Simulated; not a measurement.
**Pt on Pt (111)**

This session takes Pt and sets out to compare the adsorption sites of Pt.

Method: DFT PBE, scalar-relativistic, plane waves, PAW.

3 further runs of the same task are left out: 3 set aside as unsound or not needed.

## 1. The system as given

The structure is trigonal, space group P-3m1 (No. 164). Conventional cell: a = 2.807 Å, b = 2.807 Å, c = 23.876 Å, α = 90.00°, β = 90.00°, γ = 120.00°. Around Pt (site symmetry 3m) lie 9 Pt at 2.81 Å. Around Pt (site symmetry 3m) lie 12 Pt at 2.78 to 2.81 Å.

Structure file:

```xyz
16
Lattice="5.6146 0.0000 0.0000 -2.8073 4.8624 0.0000 0.0000 0.0000 23.8764" Properties=species:S:1:pos:R:3 pbc="T T T"
Pt    1.4036    0.8104    8.5000
Pt    0.0000    3.2416    8.5000
Pt    4.2109    0.8104    8.5000
Pt    2.8073    3.2416    8.5000
Pt    2.8073    1.6208   10.7921
Pt    1.4036    4.0520   10.7921
Pt    0.0000    1.6208   10.7921
Pt   -1.4036    4.0520   10.7921
Pt   -1.4036    2.4312   13.0560
Pt    0.0000    0.0000   13.0560
Pt    1.4036    2.4312   13.0560
Pt    2.8073    0.0000   13.0560
Pt    0.0000    3.2416   15.3556
Pt    1.4036    0.8104   15.3556
Pt    2.8073    3.2416   15.3556
Pt    4.2109    0.8104   15.3556
```

Planes are indexed in the bulk's conventional cell (Fm-3m (No. 225)), a = 3.970 Å, b = 3.970 Å, c = 3.970 Å, α = 90.00°, β = 90.00°, γ = 90.00°.

It is a (111) slab, 6.9 Å thick as cut, with 17 Å of vacuum, in a 2×2 surface cell; its outer planes are Pt (top) and Pt (bottom). An earlier relaxation, lower half held, gave -200363.3093 eV, work function 5.72 eV.

## 2. Start: Pt, top (Pt)

File input.yaml:

```yaml
crystal:
  lattice:
    - [5.6145890043, 0.0, 0.0]
    - [-2.8072945021, 4.8623767095, 0.0]
    - [0.0, 0.0, 25.876439088]
  atoms:
    - { symbol: Pt, position: [0.3333333333, 0.1666666667, 0.3284841462] }
    - { symbol: Pt, position: [0.3333333333, 0.6666666667, 0.3284841462] }
    - { symbol: Pt, position: [0.8333333333, 0.1666666667, 0.3284841462] }
    - { symbol: Pt, position: [0.8333333333, 0.6666666667, 0.3284841462] }
    - { symbol: Pt, position: [0.6666666667, 0.3333333333, 0.4170645863] }
    - { symbol: Pt, position: [0.6666666667, 0.8333333333, 0.4170645863] }
    - { symbol: Pt, position: [0.1666666667, 0.3333333333, 0.4170645863] }
    - { symbol: Pt, position: [0.1666666667, 0.8333333333, 0.4170645863] }
    - { symbol: Pt, position: [0.0, 0.5, 0.5045505306] }
    - { symbol: Pt, position: [0.0, 0.0, 0.5045505306] }
    - { symbol: Pt, position: [0.5, 0.5, 0.5045505306] }
    - { symbol: Pt, position: [0.5, 0.0, 0.5045505306] }
    - { symbol: Pt, position: [0.3333333333, 0.6666666667, 0.5934217141] }
    - { symbol: Pt, position: [0.3333333333, 0.1666666667, 0.5934217141] }
    - { symbol: Pt, position: [0.8333333333, 0.6666666667, 0.5934217141] }
    - { symbol: Pt, position: [0.8333333333, 0.1666666667, 0.5934217141] }
    - { symbol: Pt, position: [0.3333333333, 0.6666666667, 0.6985366409] }
basis:
  ecutwfc: 420
kpoints:
  mp_grid: { grid: [6, 6, 1] }
hamiltonian:
  xc: pbe
scf:
  occupations: { method: gaussian, width: 0.1 }
output:
  forces: true
  eigenvalues: true
  write_density: true
  write_potential: true
  elf: true
  volumetric_format: npy
relax:
  adjacent_minimum: "off"
  f_tol: 0.03
  max_steps: 70
  constraints: [{ sites: [0, 1, 2, 3, 4, 5, 6, 7] }]
efield:
  axis: 3
  dipole_correction: true
```

Started as:

```bash
$ dft run input.yaml --threads 4 --pin off --max-ram 10240MiB --backend cpu --events-out ev --progress --plain --runs-dir out
```

Standard output:

```text
Warning: RAYON_NUM_THREADS=4 ignored (pool sized by the plan → 4); use --threads N
Engine: dft, aarch64-unknown-linux-gnu
Pseudopotentials: kind: paw
Pseudopotential: Pt, paw, valence charge 18, recommended cutoff 420 eV (normal), Pt.paw
Functional definition: PBE
  parameter kappa = 0.804
  parameter beta = 0.06672455060314922
  exchange = pbe_x(kappa = kappa, mu = beta*pi^2/3)
  correlation = pbe_c(beta = beta)
Crystal: 17 atoms, lattice volume = 706.433 Å³
Basis set: ecut = 420 eV, 13779 PW (Γ), exchange–correlation on 80×80×360 points (8 copies of the dense FFT grid, shifted against one another)
Bands: 184, of which v1, the nominal top of the filled ones, is band 153 counted from 1 (152 counted from 0)
Symmetry: 6 space group operations
Space group: P3m1 (ITA 156), of the structure as read, at distance tolerance 8.9e-5 Å
k-points: 7 of 36 (time reversal used)
Non-local potential: Pt, projectors of the file, l = 0: 3, l = 1: 2, l = 2: 2, l = 3: 1
PAW form: soft (Blöchl's): semilocal exchange-correlation on the pseudo side does not see the compensation charge
PAW one-centre angular grid: Pt, 590 points (default); XC on 64 Gauss nodes
Initial density: superposition of atomic densities (neutral atoms: chi_scale 0, normalization atom), corrected by the library's trained network
Initial wavefunctions: pseudopotential atomic-orbital guess
Functional: x = pbe(κ = 0.804, μ = 0.2195149727645171), c = pbe(β = 0.06672455060314922)
SCF iter   1: F=—  HF=-212883.221649 eV  |F-HF|=—  |Δ(HF+E_count)|=         —  Δρ=1.07e-2  dr2=5.86e0  ethr=1.77e-3  p=0.062 e·Å  D=1.59e-2 V/Å  ΔV_dip=-0.41 eV  dr2_dipole=7.69e-2  V_vac-E_F(+/−)=4.80/5.21 eV  ⟨swp⟩=7.6  Hψ=5267  notcnv=0  defer=69
efield: sawtooth ramp at fractional position 0.9635 (placed from the atoms, in the widest stretch of the axis that holds none; the zero of the levels goes with the place), width 0.1000; the density the first Hamiltonian is built on has a dipole p = 0.062 e·Å; the dipole correction subtracts the counter field D = 1.59e-2 V/Å, which shifts the + side's vacuum level by -0.41 eV against the − side's; the planar-averaged density in the ramp window peaks in size at 2.3e-5 e/Å³
preconditioner: auto → LDOS  [metal: Δε(μ)=0.011 eV  Ē_g=6.814 eV  σ=0.100 eV  W_gap=0.06  n_scr=162 (ndim 8)  ℏωp=18.2 eV  f_vac=0.557  D(μ)=31.97/eV (n_scr^D=304)  β→1.0]
SCF iter   2: F=—  HF=-212883.121571 eV  |F-HF|=—  |Δ(HF+E_count)|=   1.00e-1  Δρ=5.41e-3  dr2=1.40e0  ethr=1.77e-3  p=0.104 e·Å  D=2.66e-2 V/Å  ΔV_dip=-0.69 eV  dr2_dipole=6.50e-1  V_vac-E_F(+/−)=4.98/5.67 eV  ⟨swp⟩=1.7  Hψ=1490  notcnv=0  defer=109
SCF iter   3: F=—  HF=-212883.115485 eV  |F-HF|=—  |Δ(HF+E_count)|=   6.09e-3  Δρ=2.48e-3  dr2=3.18e-1  ethr=4.57e-4  p=0.093 e·Å  D=2.38e-2 V/Å  ΔV_dip=-0.62 eV  dr2_dipole=8.51e-4  V_vac-E_F(+/−)=4.99/5.61 eV  ⟨swp⟩=1.4  Hψ=1154  notcnv=0  defer=120
SCF iter   4: F=—  HF=-212883.110323 eV  |F-HF|=—  |Δ(HF+E_count)|=   5.16e-3  Δρ=9.01e-4  dr2=5.03e-2  ethr=1.04e-4  p=0.096 e·Å  D=2.46e-2 V/Å  ΔV_dip=-0.64 eV  dr2_dipole=4.16e-3  V_vac-E_F(+/−)=5.01/5.64 eV  ⟨swp⟩=1.0  Hψ=1150  notcnv=0  defer=120
SCF iter   5: F=—  HF=-212883.108833 eV  |F-HF|=—  |Δ(HF+E_count)|=   1.49e-3  Δρ=3.74e-4  dr2=8.37e-3  ethr=1.64e-5  p=0.099 e·Å  D=2.53e-2 V/Å  ΔV_dip=-0.65 eV  dr2_dipole=4.48e-3  V_vac-E_F(+/−)=5.02/5.68 eV  ⟨swp⟩=1.7  Hψ=1461  notcnv=0  defer=120
SCF iter   6: F=—  HF=-212883.109101 eV  |F-HF|=—  |Δ(HF+E_count)|=   2.68e-4  Δρ=2.48e-4  dr2=2.20e-3  ethr=2.74e-6  p=0.100 e·Å  D=2.56e-2 V/Å  ΔV_dip=-0.66 eV  dr2_dipole=6.70e-4  V_vac-E_F(+/−)=5.02/5.68 eV  ⟨swp⟩=1.6  Hψ=1260  notcnv=0  defer=120
SCF iter   7: F=—  HF=-212883.109071 eV  |F-HF|=—  |Δ(HF+E_count)|=   3.04e-5  Δρ=7.33e-5  dr2=1.43e-4  ethr=7.19e-7  p=0.100 e·Å  D=2.56e-2 V/Å  ΔV_dip=-0.66 eV  dr2_dipole=8.12e-6  V_vac-E_F(+/−)=5.02/5.68 eV  ⟨swp⟩=1.3  Hψ=1253  notcnv=0  defer=117
SCF iter   8: F=—  HF=-212883.109084 eV  |F-HF|=—  |Δ(HF+E_count)|=   1.38e-5  Δρ=4.29e-5  dr2=8.05e-5  ethr=4.68e-8  p=0.100 e·Å  D=2.56e-2 V/Å  ΔV_dip=-0.66 eV  dr2_dipole=1.69e-5  V_vac-E_F(+/−)=5.02/5.68 eV  ⟨swp⟩=1.9  Hψ=1492  notcnv=0  defer=117
SCF iter   9: F=-212883.109080 eV  HF=-212883.109087 eV  |F-HF|=6.05e-6  |Δ(HF+E_count)|=   2.07e-6  Δρ=1.79e-5  dr2=6.10e-6  ethr=7.35e-9  p=0.100 e·Å  D=2.57e-2 V/Å  ΔV_dip=-0.66 eV  dr2_dipole=1.72e-6  V_vac-E_F(+/−)=5.02/5.68 eV  ⟨swp⟩=21.6  Hψ=12920  notcnv=0
SCF 1 converged in 9 iterations: F = -212883.109080 eV  dr2 = 6.10e-6
relax step   1: F+E_penalty+E_count = -212883.10908047 eV  Δ(F+E_penalty+E_count) = +0.000e0 eV  max|allowed force component| = 2.199e0 eV/Å  Δτ_max = 0.0000 Å  (9 SCF iters, dr2 threshold 2.25e-5 eV, accepted)
[... 16 lines left out ...]
relax step   2: F+E_penalty+E_count = -212883.49019619 eV  Δ(F+E_penalty+E_count) = -3.811e-1 eV  max|allowed force component| = 1.146e0 eV/Å  Δτ_max = 0.1946 Å  (11 SCF iters, dr2 threshold 1.00e-4 eV, accepted)
[... 13 lines left out ...]
relax step   3: F+E_penalty+E_count = -212883.58643742 eV  Δ(F+E_penalty+E_count) = -9.624e-2 eV  max|allowed force component| = 1.110e0 eV/Å  Δτ_max = 0.1947 Å  (10 SCF iters, dr2 threshold 8.21e-5 eV, accepted)
[... 12 lines left out ...]
relax step   4: F+E_penalty+E_count = -212883.62953731 eV  Δ(F+E_penalty+E_count) = -4.310e-2 eV  max|allowed force component| = 2.274e-1 eV/Å  Δτ_max = 0.1519 Å  (8 SCF iters, dr2 threshold 1.00e-4 eV, accepted)
[... 12 lines left out ...]
relax step   5: F+E_penalty+E_count = -212883.63454536 eV  Δ(F+E_penalty+E_count) = -5.008e-3 eV  max|allowed force component| = 2.432e-2 eV/Å  Δτ_max = 0.0348 Å  (9 SCF iters, dr2 threshold 3.23e-6 eV, accepted)
[... 9 lines left out ...]
relax step   6: F+E_penalty+E_count = -212883.63454623 eV  Δ(F+E_penalty+E_count) = -8.681e-7 eV  max|allowed force component| = 2.427e-2 eV/Å  Δτ_max = 0.0000 Å  (5 SCF iters, accepted)
WARN: The output density's exchange-correlation potential varies sharply where the density is thin. Do not read a vacuum level from v_tot or v_xc, or from such a field of the output density. On a cell that repeats whose density bears no net charge and no dipole along the vacuum's axis use v_es (v_loc + v_h of the components); under efield.dipole_correction with no amplitude use v_es + v_field, which holds any external_charges[].barrier, or the levels of the report's work_function block, which leave it out; under a non-zero efield.amplitude the vacuum is tilted and has no level; on a cell that repeats and bears such a dipole with no correction it is tilted too, and efield.dipole_correction with no amplitude gives each side of its ramp a level where efield: is served; in a cell that repeats whose density bears a net charge (total_charge, or a fill off its count) it is curved and has none; of a slab under crystal.periodic whose density bears no net charge use v_es, which has a level on each side, short of where the two are joined; of another it falls or rises all the way out and has none; of a slab beside external_charges read slab_vacuum_level instead, which it has where they leave it neutral. The grid or the basis barely resolves most such structure, and the values can differ between equally converged runs; as a rule a tighter scf.convergence.dr2_threshold does not remove it. Where the density itself ripples (under the LDA too) a higher basis.ecutwfc lessens it. The files hold the spikes' plane waves up to the density's cutoff. Files: v_tot_of_output_density and the like, and their columns of v_z.tsv (output.write_potential); v_xc_of_output_density and the like, and their columns of v_comp_z.tsv (output.write_potential_components). Measured: with its Gaussian average of σ = 0.25 Å subtracted twice, the exchange-correlation potential is over 0.1 eV at 184 of the grid points where the equally averaged density (valence and model cores) is under 1e-3 e/Å³, and 0.197 eV at the most among them, at an averaged density of 9.8e-4 e/Å³. The input density's (outcome.potential() and, of a run that writes arrays, v_tot and v_xc) is over 0.1 eV, so measured, at 175 points of its own thin density, 0.197 eV at the most. See output.write_potential in the manual, Limitations
SCF converged after 5 iterations
Free energy (F): -212883.634546 eV
Harris-Foulkes:  -212883.634546 eV  (|F-HF|=5.68e-9)
Internal energy: -212883.434617 eV  (E = F + TS)
E sigma→0 (E₀):  -212883.534582 eV
Entropy (-TS):   -0.199929 eV (-11.761 meV/atom)
Fermi energy:    5.043594 eV
Dipole field:    D = 0.032110 V/Å  (p = 0.125357 e·Å, saw-weighted, corrected)
Work function:   Φ+ = 4.8563 eV   Φ− = 5.6872 eV
Levels:          The Fermi level and band energies are counted from a zero that moves with the ramp; work functions are not
--- Per-component energies (eV) ---
  E_band       = -7643.804034
  E_kinetic    = 10815.167906
  E_local      = -543926.344584  (includes V_loc(G=0)·N_el)
  E_nonlocal   = 3404.422154
  E_hartree    = 266041.319664
  E_xc         = -4432.962142
  E_vxc        = -5124.036827  (∫ρ·V_xc dr)
  E_paw        = -160718.917984  (= ΣΔE_a)
  E_vpaw       = -4905.755951  (= ΣTr[D̂ρ^β])
  E_aug_tail   = 0.003433  (compensation charges beyond the density's cutoff)
  E_efield     = 0.002013  (sawtooth field / dipole correction)
  E_vefield    = 10.063520  (∫n·V_field dr)
  E_ewald      = 215933.874923
  E_smearing   = -0.199929  (= −TS)
  E_closure    = -0.000000  (closes the sum)
  Σ components = -212883.634546   (vs F -212883.634546, Δ=0.00e0)
--- Forces (eV/Å), atoms counted from 1 ---
  atom   1  Pt    -0.01814317    -0.01047497    -0.09177399
  atom   2  Pt     0.00000000     0.00000000    -0.09821657
  atom   3  Pt     0.01814317    -0.01047497    -0.09177399
  atom   4  Pt     0.00000000     0.02094993    -0.09177399
  atom   5  Pt     0.00000000     0.00000000     0.03338741
  atom   6  Pt     0.04325484     0.02497319     0.10503969
  atom   7  Pt    -0.00000000    -0.04994639     0.10503969
  atom   8  Pt    -0.04325484     0.02497319     0.10503969
  atom   9  Pt     0.00428860     0.00247603     0.02426926
  atom  10  Pt    -0.00000000     0.00000000    -0.00981525
  atom  11  Pt    -0.00428860     0.00247603     0.02426926
  atom  12  Pt    -0.00000000    -0.00495205     0.02426926
  atom  13  Pt     0.00000000    -0.00000000    -0.01926286
  atom  14  Pt     0.00247766     0.00143047    -0.00130199
  atom  15  Pt    -0.00000000    -0.00286095    -0.00130199
  atom  16  Pt    -0.00247766     0.00143047    -0.00130199
  atom  17  Pt     0.00000000     0.00000000    -0.01476550
  max |Σ_I F_I| component: 2.62e-5 eV/Å
--- Band table (eV; the first three rows and the last of 7) ---
  k-point 0: bands = ["-93.7369", "-93.3960", "-93.3809", "-93.3809", "-93.3507", "-93.3068", "-93.2944", "-93.2944", "-93.2332", "-92.8464", "-92.8310", "-92.8310", "-92.8022", "-92.8009", "-92.7871", "-92.7871", "-91.3957", "-48.1374", "-47.9051", "-47.9051", "-47.8031", "-47.7449", "-47.7449", "-47.7272", "-47.7216", "-47.7216", "-47.6811", "-47.5939", "-47.5939", "-47.5643", "-47.5227", "-47.5227", "-47.5157", "-47.5130", "-47.5010", "-47.5010", "-47.4588", "-47.4588", "-47.4376", "-47.4138", "-47.3967", "-47.3967", "-47.3665", "-47.3665", "-47.3133", "-47.2880", "-47.2880", "-47.2250", "-47.1646", "-47.1646", "-47.0775", "-47.0775", "-47.0731", "-47.0579", "-46.9945", "-46.9945", "-46.9588", "-46.9588", "-46.8521", "-46.8379", "-46.8265", "-46.8265", "-46.8148", "-46.8148", "-46.7994", "-46.0553", "-45.4881", "-45.4881", "-4.3005", "-3.0032", "-1.8997", "-1.7659", "-1.6446", "-1.5302", "-1.5302", "-1.3950", "-1.3950", "-1.3400", "-0.9973", "-0.9077", "-0.9077", "-0.7097", "-0.7097", "-0.6024", "-0.5758", "-0.5758", "-0.5303", "0.0824", "0.0824", "0.1298", "0.7850", "1.0186", "1.0186", "1.2942", "1.3449", "1.3559", "1.3559", "1.4038", "1.5112", "1.5112", "1.5932", "1.5932", "1.6744", "1.7751", "1.7751", "1.8000", "2.0145", "2.0145", "2.1506", "2.1506", "2.3239", "2.3239", "2.3558", "2.6518", "2.6518", "2.7662", "2.9375", "2.9375", "2.9683", "3.4166", "3.4982", "3.4982", "3.5263", "3.5263", "3.6602", "3.8607", "3.8607", "4.1009", "4.1118", "4.1118", "4.2588", "4.2588", "4.5027", "4.5027", "4.5776", "4.6232", "4.6232", "4.8749", "4.8928", "4.8928", "4.9847", "4.9847", "5.0390", "5.0557", "5.0557", "5.0901", "5.1031", "5.1031", "5.2463", "5.2463", "5.2893", "5.3460", "5.3963", "5.3963", "5.5846", "5.6009", "5.6009", "5.6233", "6.0732", "6.0732", "6.0846", "7.1682", "7.3943", "7.4112", "7.4112", "7.6511", "7.7413", "7.7413", "8.0092", "8.0281", "8.0281", "9.6807", "10.3040", "10.6297", "10.7855", "10.7855", "10.8819", "10.9237", "10.9237", "11.1727", "11.3997", "11.4237", "11.4237", "12.1659"]
[... 3 lines left out ...]
--- Relaxed structure (6 steps of the walk, 6 accepted, 0 SCFs on fresh bases) ---
  F+E_penalty+E_count = -212883.63454623 eV   max|allowed force component| = 2.427e-2 eV/Å
  atoms:
    - { symbol: Pt, position: [0.33333333333333326, 0.16666666666666674, 0.32848414620000005] }
    - { symbol: Pt, position: [0.3333333333333333, 0.6666666666666669, 0.32848414620000005] }
    - { symbol: Pt, position: [0.8333333333333334, 0.16666666666666674, 0.32848414620000005] }
    - { symbol: Pt, position: [0.8333333333333335, 0.666666666666667, 0.32848414620000005] }
    - { symbol: Pt, position: [0.6666666666666667, 0.3333333333333334, 0.41706458630000004] }
    - { symbol: Pt, position: [0.6666666666666667, 0.8333333333333336, 0.41706458630000004] }
    - { symbol: Pt, position: [0.16666666666666669, 0.3333333333333334, 0.41706458630000004] }
    - { symbol: Pt, position: [0.16666666666666663, 0.8333333333333336, 0.41706458630000004] }
    - { symbol: Pt, position: [-0.0033662734865869404, 0.49831686325670677, 0.5043944824865213] }
    - { symbol: Pt, position: [-3.047671047765711e-17, 4.52668787983856e-17, 0.5061371436194996] }
    - { symbol: Pt, position: [0.5016831367432935, 0.4983168632567068, 0.5043944824865213] }
    - { symbol: Pt, position: [0.5016831367432935, 0.003366273486586971, 0.5043944824865213] }
    - { symbol: Pt, position: [0.3333333333333333, 0.6666666666666669, 0.5870856706779831] }
    - { symbol: Pt, position: [0.3340683685643836, 0.1670341842821919, 0.5960149362145787] }
    - { symbol: Pt, position: [0.8329658157178084, 0.6659316314356167, 0.5960149362145787] }
    - { symbol: Pt, position: [0.8329658157178081, 0.16703418428219186, 0.5960149362145787] }
    - { symbol: Pt, position: [0.3333333333333333, 0.6666666666666669, 0.6804268157928376] }
```

Wall time 6.5 min (4 threads of Arm Neoverse N1, shared host); peak memory 2.7 GiB.

Relaxation path:

```
step  E - E(step 1) (eV/cell)  largest force component (eV/Å)
   1                   0.0000                          2.1994
   2                  -0.3811                          1.1460
   3                  -0.4774                          1.1102
   4                  -0.5205                          0.2274
   5                  -0.5255                          0.0243
   6                  -0.5255                          0.0243
```

Step 1 is the start.

The cell repeats along c, and a dipole correction in the vacuum removes the field between the copies.

Atoms 1, 2, 3, 4, 5, 6, 7, 8, counted from 1, stay fixed.

This gives work function 4.86 eV (top face), 5.69 eV (bottom face); dipole along +c 0.125 e·Å per cell.

Plane-averaged electrostatic potential energy of an electron across the slab, counted from the Fermi level:

z (Å), V (eV) and a bar:
```
     2.59       5.69 ##############################
     2.88       5.69 ##############################
     3.45       5.69 ##############################
     3.74       5.69 ##############################
     4.31       5.69 ##############################
     4.60       5.69 ##############################
     5.18       5.68 ##############################
     5.46       5.67 ##############################
     6.04       5.62 ##############################
     6.33       5.53 ##############################
     6.90       4.89 #############################
     7.19       3.86 ############################
     7.76      -5.08 ###################
     8.05     -14.98 ########
     8.63     -22.63 
     8.91     -16.33 #######
     9.49      -0.49 ########################
     9.78      -0.40 ########################
    10.35     -15.82 #######
    10.64     -22.54 
    11.21     -16.44 #######
    11.50      -6.95 #################
    12.08      -0.95 #######################
    12.36      -7.25 ################
    12.94     -22.89 
    13.23     -22.44 
    13.80      -6.08 ##################
    14.09      -0.49 ########################
    14.66      -6.96 #################
    14.95     -16.12 #######
    15.53     -21.86 #
    15.81     -15.05 ########
    16.39       0.83 #########################
    16.68       2.66 ###########################
    17.25      -0.17 ########################
    17.54      -1.27 #######################
    18.11       0.88 #########################
    18.40       3.03 ###########################
    18.98       4.58 #############################
    19.26       4.74 #############################
    19.84       4.83 #############################
    20.13       4.85 #############################
    20.70       4.85 #############################
    20.99       4.86 #############################
    21.56       4.86 #############################
    21.85       4.86 #############################
    22.43       4.86 #############################
    22.71       4.86 #############################
    23.29       4.86 #############################
    23.58       4.86 #############################
```

Density in a lattice plane of the grid's cell (edges 5.61 and 25.88 Å, at 0.666 of the third edge), which holds Pt.

Values in e/Å³, 12 rows by 6 columns:
```
 0.00  0.00  0.00  0.00  0.00  0.00
 0.00  0.00  0.00  0.00  0.00  0.00
 0.00  0.01  0.02  0.01  0.00  0.00
 0.05  0.85  8.72  0.88  0.05  0.04
 0.83  1.13 11.35  1.18  0.95  9.48
 1.18  1.01  0.24  1.12  1.09  0.25
 1.07  1.20  0.26  1.09  1.21  0.25
 1.01  1.10 11.19  1.15  1.17 11.25
 0.01  0.01  0.02  0.01  0.01  0.02
 0.00  0.00  0.00  0.00  0.00  0.00
 0.00  0.00  0.00  0.00  0.00  0.00
 0.00  0.00  0.00  0.00  0.00  0.00
```
Columns run along the first of these edges and rows up along the second, over one cell in 6 and 12 even steps from the bottom left corner. Atoms in the plane (fractional): Pt at (0.33, 0.33), Pt at (0.83, 0.33), Pt at (0.33, 0.59), Pt at (0.83, 0.60), Pt at (0.33, 0.68).

ELF in the same plane.

Ten even steps from ' ' (0.00) to '@' (0.68):
```
            
            
            
            
            
::++@@++::  
::--**--::::
==++@@++++@@
------------
++++--++++--
----::----::
====--====--
====%%====%%
====%%====%%
    ..    ..
            
            
            
            
            
```
Columns run along the first of these edges and rows up along the second, over one cell in 6 and 20 even steps from the bottom left corner. Atoms in the plane (fractional): Pt at (0.33, 0.33), Pt at (0.83, 0.33), Pt at (0.33, 0.59), Pt at (0.83, 0.60), Pt at (0.33, 0.68).

Both are smooth fields of the valence electrons: close to the nuclei they are not physical.

[end of part 1 of 4]
